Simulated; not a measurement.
**The first electron to leave Bh⁴⁺**

Bh⁴⁺ stands in [Rn] 5f14 6d3. From which sub-shell is an electron easiest to take? Each removal is a run of its own. The parent's configuration is the lowest that an earlier search found at this level.

Program: a radial shooting solver on a logarithmic mesh, Libxc functionals. Level of theory: scalar-relativistic Kohn-Sham, r2SCAN, spin-polarised, spherical densities, finite nucleus; open shells are filled with parallel spins first. These are calculated values, not measurements, unless marked.

3 further runs of the same task are left out: 3 set aside as unsound or not needed.

### 1 The system

* element: bohrium (Z = 107)
* charge: +4
* electrons: 103
* configuration: [Rn] 5f14 6d3
* nuclear rms radius: 5.9733 fm

Outer shells as boxes (Hund's rule):

Bh⁴⁺
```
[Rn] core
5f [↑↓][↑↓][↑↓][↑↓][↑↓][↑↓][↑↓]
6d [↑ ][↑ ][↑ ][  ][  ]
```

In the logs a row gives level, spin channel, occupation and eigenvalue; Etot, Ekin, Encl (electron-nucleus), Eh (Hartree) and Exc are energies, all in hartree; err is the last residual, it the number of iterations.

### 2 The parent, Bh⁴⁺

From an earlier run at this level the parent has E = -41481.771014 hartree and these outer levels (eV):

| level | occupation | energy (eV) |
| --- | --- | --- |
| 6s up | 1 | -141.37 |
| 6s down | 1 | -140.47 |
| 6p up | 3 | -86.990 |
| 6p down | 3 | -84.806 |
| 5f up | 7 | -78.955 |
| 5f down | 7 | -78.489 |
| 6d up | 3 | -43.395 |
| 6d down | 0 | -39.929 |

### 3 Remove 6d: [Rn] 5f14 6d2

Input:

```text
Z 107
configuration [Rn] 5f14 6d2
relativity scalar-relativistic
functional r2scan,r2scan
spin polarised
nucleus finite rms 5.9733 fm
c 137.035999084
```

The log of the run:

```text
1s      1   1.0000       -6250.83115768
2s      1   1.0000       -1247.66960269
2p      1   3.0000        -967.31202688
3s      1   1.0000        -332.05356288
3p      1   3.0000        -256.51321474
3d      1   5.0000        -205.92045670
4s      1   1.0000         -93.98666050
4p      1   3.0000         -69.43816496
4d      1   5.0000         -50.07141138
4f      1   7.0000         -31.43113435
5s      1   1.0000         -24.64350796
5p      1   3.0000         -16.65681347
5d      1   5.0000          -9.76563817
5f      1   7.0000          -3.42009357
6s      1   1.0000          -5.70784638
6p      1   3.0000          -3.68401091
6d      1   2.0000          -2.02614304
1s      2   1.0000       -6250.83155888
2s      2   1.0000       -1247.66569574
2p      2   3.0000        -967.30859174
3s      2   1.0000        -332.05334311
3p      2   3.0000        -256.51288428
3d      2   5.0000        -205.91846497
4s      2   1.0000         -93.98446016
4p      2   3.0000         -69.43672984
4d      2   5.0000         -50.06926505
4f      2   7.0000         -31.42887123
5s      2   1.0000         -24.63606515
5p      2   3.0000         -16.65113833
5d      2   5.0000          -9.76130960
5f      2   7.0000          -3.40725128
6s      2   1.0000          -5.68302982
6p      2   3.0000          -3.62508170
6d      2   0.0000          -1.93100642
Etot -41479.96304732069
Ekin 52910.13609936269
Encl -108556.62315055673
Eh 14789.765783383977
Exc -623.2417795106294
err 7.802499218301345e-06
it 11
```

E − E(parent) = 49.197 eV.

### 4 Remove 5f: [Rn] 5f13 6d3

Settings, as their differences from step 3:

```diff
@@ -1,3 +1,3 @@
 Z 107
-configuration [Rn] 5f14 6d2
+configuration [Rn] 5f13 6d3
 relativity scalar-relativistic
```

The log of the run:

```text
1s      1   1.0000       -6251.12667303
2s      1   1.0000       -1247.98111867
2p      1   3.0000        -967.62339645
3s      1   1.0000        -332.39164402
3p      1   3.0000        -256.85213904
3d      1   5.0000        -206.25829329
4s      1   1.0000         -94.31669951
4p      1   3.0000         -69.76480596
4d      1   5.0000         -50.39848321
4f      1   7.0000         -31.76386304
5s      1   1.0000         -24.97021750
5p      1   3.0000         -16.97353599
5d      1   5.0000         -10.06485009
5f      1   7.0000          -3.67742132
6s      1   1.0000          -5.90144252
6p      1   3.0000          -3.83125857
6d      1   3.0000          -2.12063364
1s      2   1.0000       -6251.12725043
2s      2   1.0000       -1247.97470935
2p      2   3.0000        -967.61757047
3s      2   1.0000        -332.37940953
3p      2   3.0000        -256.83835884
3d      2   5.0000        -206.24475692
4s      2   1.0000         -94.30769197
4p      2   3.0000         -69.75959842
4d      2   5.0000         -50.39090244
4f      2   7.0000         -31.75043754
5s      2   1.0000         -24.92956550
5p      2   3.0000         -16.92641931
5d      2   5.0000         -10.01604196
5f      2   6.0000          -3.62010841
6s      2   1.0000          -5.83721412
6p      2   3.0000          -3.72961617
6d      2   0.0000          -1.97995188
Etot -41478.52018878141
Ekin 52909.24317069446
Encl -108525.43332895741
Eh 14760.37694061884
Exc -622.7069711372995
err 3.958685675318732e-06
it 11
```

E − E(parent) = 88.459 eV.

### 5 Remove 6p: [Hg] 5f14 6p5 6d3

Settings, as their differences from step 4:

```diff
@@ -1,3 +1,3 @@
 Z 107
-configuration [Rn] 5f13 6d3
+configuration [Hg] 5f14 6p5 6d3
 relativity scalar-relativistic
```

The log of the run:

```text
1s      1   1.0000       -6250.95961482
2s      1   1.0000       -1247.78402145
2p      1   3.0000        -967.42674711
3s      1   1.0000        -332.16122480
3p      1   3.0000        -256.62099627
3d      1   5.0000        -206.02823039
4s      1   1.0000         -94.09568560
4p      1   3.0000         -69.54680991
4d      1   5.0000         -50.18022933
4f      1   7.0000         -31.53975246
5s      1   1.0000         -24.75534649
5p      1   3.0000         -16.76767448
5d      1   5.0000          -9.87577941
5f      1   7.0000          -3.52884135
6s      1   1.0000          -5.81774405
6p      1   3.0000          -3.78650557
6d      1   3.0000          -2.10366950
1s      2   1.0000       -6250.95593616
2s      2   1.0000       -1247.77679219
2p      2   3.0000        -967.41895423
3s      2   1.0000        -332.15956768
3p      2   3.0000        -256.61907148
3d      2   5.0000        -206.02344228
4s      2   1.0000         -94.08906636
4p      2   3.0000         -69.54165339
4d      2   5.0000         -50.17357326
4f      2   7.0000         -31.53296761
5s      2   1.0000         -24.73445288
5p      2   3.0000         -16.75220186
5d      2   5.0000          -9.86165382
5f      2   7.0000          -3.49390491
6s      2   1.0000          -5.73383798
6p      2   2.0000          -3.64485818
6d      2   0.0000          -1.93882000
Etot -41478.39540822683
Ekin 52908.174588822345
Encl -108542.71822327511
Eh 14779.2527628313
Exc -623.1045366053697
err 8.57161396038474e-06
it 11
```

E − E(parent) = 91.855 eV.

### 6 Remove 6s: [Xe] 4f14 5d10 5f14 6s1 6p6 6d3

Input:

```text
Z 107
configuration [Xe] 4f14 5d10 5f14 6s1 6p6 6d3
relativity scalar-relativistic
functional r2scan,r2scan
spin polarised
nucleus finite rms 5.9733 fm
c 137.035999084
```

The log of the run:

```text
1s      1   1.0000       -6251.05442000
2s      1   1.0000       -1247.87103109
2p      1   3.0000        -967.51264645
3s      1   1.0000        -332.24561211
3p      1   3.0000        -256.70525072
3d      1   5.0000        -206.11244256
4s      1   1.0000         -94.18149363
4p      1   3.0000         -69.63265260
4d      1   5.0000         -50.26613867
4f      1   7.0000         -31.62542231
5s      1   1.0000         -24.84060712
5p      1   3.0000         -16.85291239
5d      1   5.0000          -9.95977281
5f      1   7.0000          -3.60273231
6s      1   1.0000          -5.87579102
6p      1   3.0000          -3.82160188
6d      1   3.0000          -2.11749028
1s      2   1.0000       -6251.04939960
2s      2   1.0000       -1247.86191019
2p      2   3.0000        -967.50433781
3s      2   1.0000        -332.24221040
3p      2   3.0000        -256.70172037
3d      2   5.0000        -206.10594921
4s      2   1.0000         -94.17111865
4p      2   3.0000         -69.62312711
4d      2   5.0000         -50.25469803
4f      2   7.0000         -31.61450627
5s      2   1.0000         -24.81703532
5p      2   3.0000         -16.83280808
5d      2   5.0000          -9.93504501
5f      2   7.0000          -3.55609959
6s      2   0.0000          -5.77328482
6p      2   3.0000          -3.68876852
6d      2   0.0000          -1.97310858
Etot -41476.31108765758
Ekin 52903.77307923429
Encl -108528.52877585859
Eh 14771.355868896906
Exc -622.9112599301897
err 5.550668228531968e-06
it 11
```

E − E(parent) = 148.57 eV.

### 7 Ion rearranged (move 6d to 7s after a removal): [Rn] 5f14 6d1 7s1

Input:

```text
Z 107
configuration [Rn] 5f14 6d1 7s1
relativity scalar-relativistic
functional r2scan,r2scan
spin polarised
nucleus finite rms 5.9733 fm
c 137.035999084
```

The log of the run:

```text
1s      1   1.0000       -6250.93383272
2s      1   1.0000       -1247.77593201
2p      1   3.0000        -967.41865424
3s      1   1.0000        -332.15882563
3p      1   3.0000        -256.61827236
3d      1   5.0000        -206.02560584
4s      1   1.0000         -94.09046514
4p      1   3.0000         -69.54218305
4d      1   5.0000         -50.17533382
4f      1   7.0000         -31.53468489
5s      1   1.0000         -24.74433811
5p      1   3.0000         -16.75802329
5d      1   5.0000          -9.86829789
5f      1   7.0000          -3.51974059
6s      1   1.0000          -5.80026773
6p      1   3.0000          -3.75749078
6d      1   1.0000          -2.08882752
7s      1   1.0000          -1.97050456
1s      2   1.0000       -6250.93304618
2s      2   1.0000       -1247.77339432
2p      2   3.0000        -967.41642534
3s      2   1.0000        -332.15819400
3p      2   3.0000        -256.61760406
3d      2   5.0000        -206.02402624
4s      2   1.0000         -94.08806333
4p      2   3.0000         -69.54006995
4d      2   5.0000         -50.17274053
4f      2   7.0000         -31.53221465
5s      2   1.0000         -24.73898807
5p      2   3.0000         -16.75352287
5d      2   5.0000          -9.86348689
5f      2   7.0000          -3.50889620
6s      2   1.0000          -5.78619352
6p      2   3.0000          -3.72137312
6d      2   0.0000          -2.00229047
7s      2   0.0000          -1.82900613
Etot -41479.83363148963
Ekin 52910.63881825583
Encl -108546.77484332983
Eh 14779.348446750815
Exc -623.0460531664471
err 4.622698559369394e-06
it 13
```

E − E(parent) = 52.719 eV.

### 8 Ion rearranged (move 6d to 7p after a removal): [Rn] 5f14 6d1 7p1

Settings, as their differences from step 7:

```diff
@@ -1,3 +1,3 @@
 Z 107
-configuration [Rn] 5f14 6d1 7s1
+configuration [Rn] 5f14 6d1 7p1
 relativity scalar-relativistic
```

The log of the run:

```text
1s      1   1.0000       -6251.00419164
2s      1   1.0000       -1247.84513931
2p      1   3.0000        -967.48794461
3s      1   1.0000        -332.22801364
3p      1   3.0000        -256.68746615
3d      1   5.0000        -206.09480366
4s      1   1.0000         -94.15948103
4p      1   3.0000         -69.61104593
4d      1   5.0000         -50.24416439
4f      1   7.0000         -31.60366285
5s      1   1.0000         -24.81388806
5p      1   3.0000         -16.82702216
5d      1   5.0000          -9.93641623
5f      1   7.0000          -3.58714346
6s      1   1.0000          -5.86914630
6p      1   3.0000          -3.81793686
6d      1   1.0000          -2.12804424
7p      1   1.0000          -1.48467756
1s      2   1.0000       -6251.00348928
2s      2   1.0000       -1247.84286991
2p      2   3.0000        -967.48565082
3s      2   1.0000        -332.22762798
3p      2   3.0000        -256.68700330
3d      2   5.0000        -206.09342051
4s      2   1.0000         -94.15765420
4p      2   3.0000         -69.60965728
4d      2   5.0000         -50.24232432
4f      2   7.0000         -31.60178823
5s      2   1.0000         -24.80817517
5p      2   3.0000         -16.82270008
5d      2   5.0000          -9.93253149
5f      2   7.0000          -3.57718564
6s      2   1.0000          -5.85263938
6p      2   3.0000          -3.78589322
6d      2   0.0000          -2.06074053
7p      2   0.0000          -1.36333531
Etot -41479.31801105042
Ekin 52909.668472797406
Encl -108538.4015482832
Eh 14772.363943319768
Exc -622.9488788843855
err 2.5813253034170864e-06
it 13
```

E − E(parent) = 66.750 eV.

### 9 Results

| case | final configuration | Δ-SCF (eV) | −ε of the level emptied (eV) |
| --- | --- | --- | --- |
| remove 6d | [Rn] 5f14 6d2 | 49.197 | 43.395 |
| ion rearranged (move 6d to 7s after a removal) | [Rn] 5f14 6d1 7s1 | 52.719 | - |
| ion rearranged (move 6d to 7p after a removal) | [Rn] 5f14 6d1 7p1 | 66.750 | - |
| remove 5f | [Rn] 5f13 6d3 | 88.459 | 78.489 |
| remove 6p | [Hg] 5f14 6p5 6d3 | 91.855 | 84.806 |
| remove 6s | [Xe] 4f14 5d10 5f14 6s1 6p6 6d3 | 148.57 | 140.47 |

The 6d electron leaves first, at 49.197 eV; the next cheapest, 5f, costs 88.459 eV. 6d is also the highest occupied level of the parent. NIST lists 49.0 eV (semi-empirical), between the same two configurations. Open shells are spherical and high-spin; term and fine-structure splittings are not resolved. Spin-orbit splitting is averaged out at the scalar-relativistic level.

Timing: 7 timed runs behind this took 0.23 to 0.29 s of wall time each (median 0.23 s), on one thread (processor not recorded).
